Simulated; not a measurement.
# ZnSe: the cost of one run

Computed with an electronic-structure code (DFT r2SCAN, scalar-relativistic, plane waves, PAW, unless a step's input says otherwise).

## (1) Starting point

The structure is cubic, space group F-43m (No. 216). Conventional cell: a = 5.668 Å, b = 5.668 Å, c = 5.668 Å, α = 90.00°, β = 90.00°, γ = 90.00°. Zn (site symmetry -43m) is surrounded by 4 Se at 2.45 Å. Se (site symmetry -43m) is surrounded by 4 Zn at 2.45 Å.

Structure file:

```cif
data_structure
_symmetry_space_group_name_H-M 'F-43m'
_symmetry_Int_Tables_number 216
_cell_length_a 5.6676
_cell_length_b 5.6676
_cell_length_c 5.6676
_cell_angle_alpha 90.000
_cell_angle_beta 90.000
_cell_angle_gamma 90.000
_cell_volume 182.05
loop_
_atom_site_label
_atom_site_type_symbol
_atom_site_symmetry_multiplicity
_atom_site_Wyckoff_symbol
_atom_site_fract_x
_atom_site_fract_y
_atom_site_fract_z
_atom_site_occupancy
Zn1 Zn 4 a 0.00000 0.00000 0.00000 1
Se1 Se 4 d 0.25000 0.75000 0.25000 1
```

No relaxation comes first: the listed cell is the starting point.

## (2) Zero of energy

The reference gives a free energy of -35221.9962 eV, pressure -0.08 GPa, largest force 0.000 eV/Å and gap on the mesh 1.86 eV. It was computed beforehand with the settings of the runs below.

## (3) Setting up random displacements

All atoms are moved at random with no net shift, in some cells together with a random strain.

## (4) At rms move = 0.354 Å

input.yaml reads:

```yaml
crystal:
  lattice:
    - [6.0078643072, -0.0894209856, 0.1436697238]
    - [0.0894209856, -5.2923172392, 0.1869443369]
    - [-0.1436697238, 0.1869443369, -6.0489892631]
  atoms:
    - { symbol: Zn, position: [-0.0256045938, 0.4796547318, 0.497264621] }
    - { symbol: Zn, position: [0.5747894674, 0.012955668, 0.4954905278] }
    - { symbol: Zn, position: [0.5150481621, 0.510303153, -0.0226488084] }
    - { symbol: Zn, position: [-0.0011436636, 0.0011825889, 0.0321918625] }
    - { symbol: Se, position: [0.712991072, 0.7998206221, 0.7282726606] }
    - { symbol: Se, position: [0.2861890497, 0.3039395291, 0.7610160559] }
    - { symbol: Se, position: [0.2437529586, 0.6495417277, 0.2377792385] }
    - { symbol: Se, position: [0.6939775477, 0.2426019796, 0.2706338421] }
basis:
  ecutwfc: 500
kpoints:
  mp_grid: { grid: [6, 6, 6] }
hamiltonian:
  xc: r2scan
scf:
  occupations: { method: gaussian, width: 0.05 }
output:
  forces: true
  stress: true
  eigenvalues: true
```

On the command line:

```bash
$ dft run input.yaml --threads 2 --pin off --max-ram 5120MiB --backend cpu --events-out ev --progress --plain --runs-dir out
```

What time and memory should one allow on 2 threads of Intel Xeon at 2.50GHz (Skylake/Cascade Lake), shared host?

About 4.1 min, with a peak of 1.6 GiB.
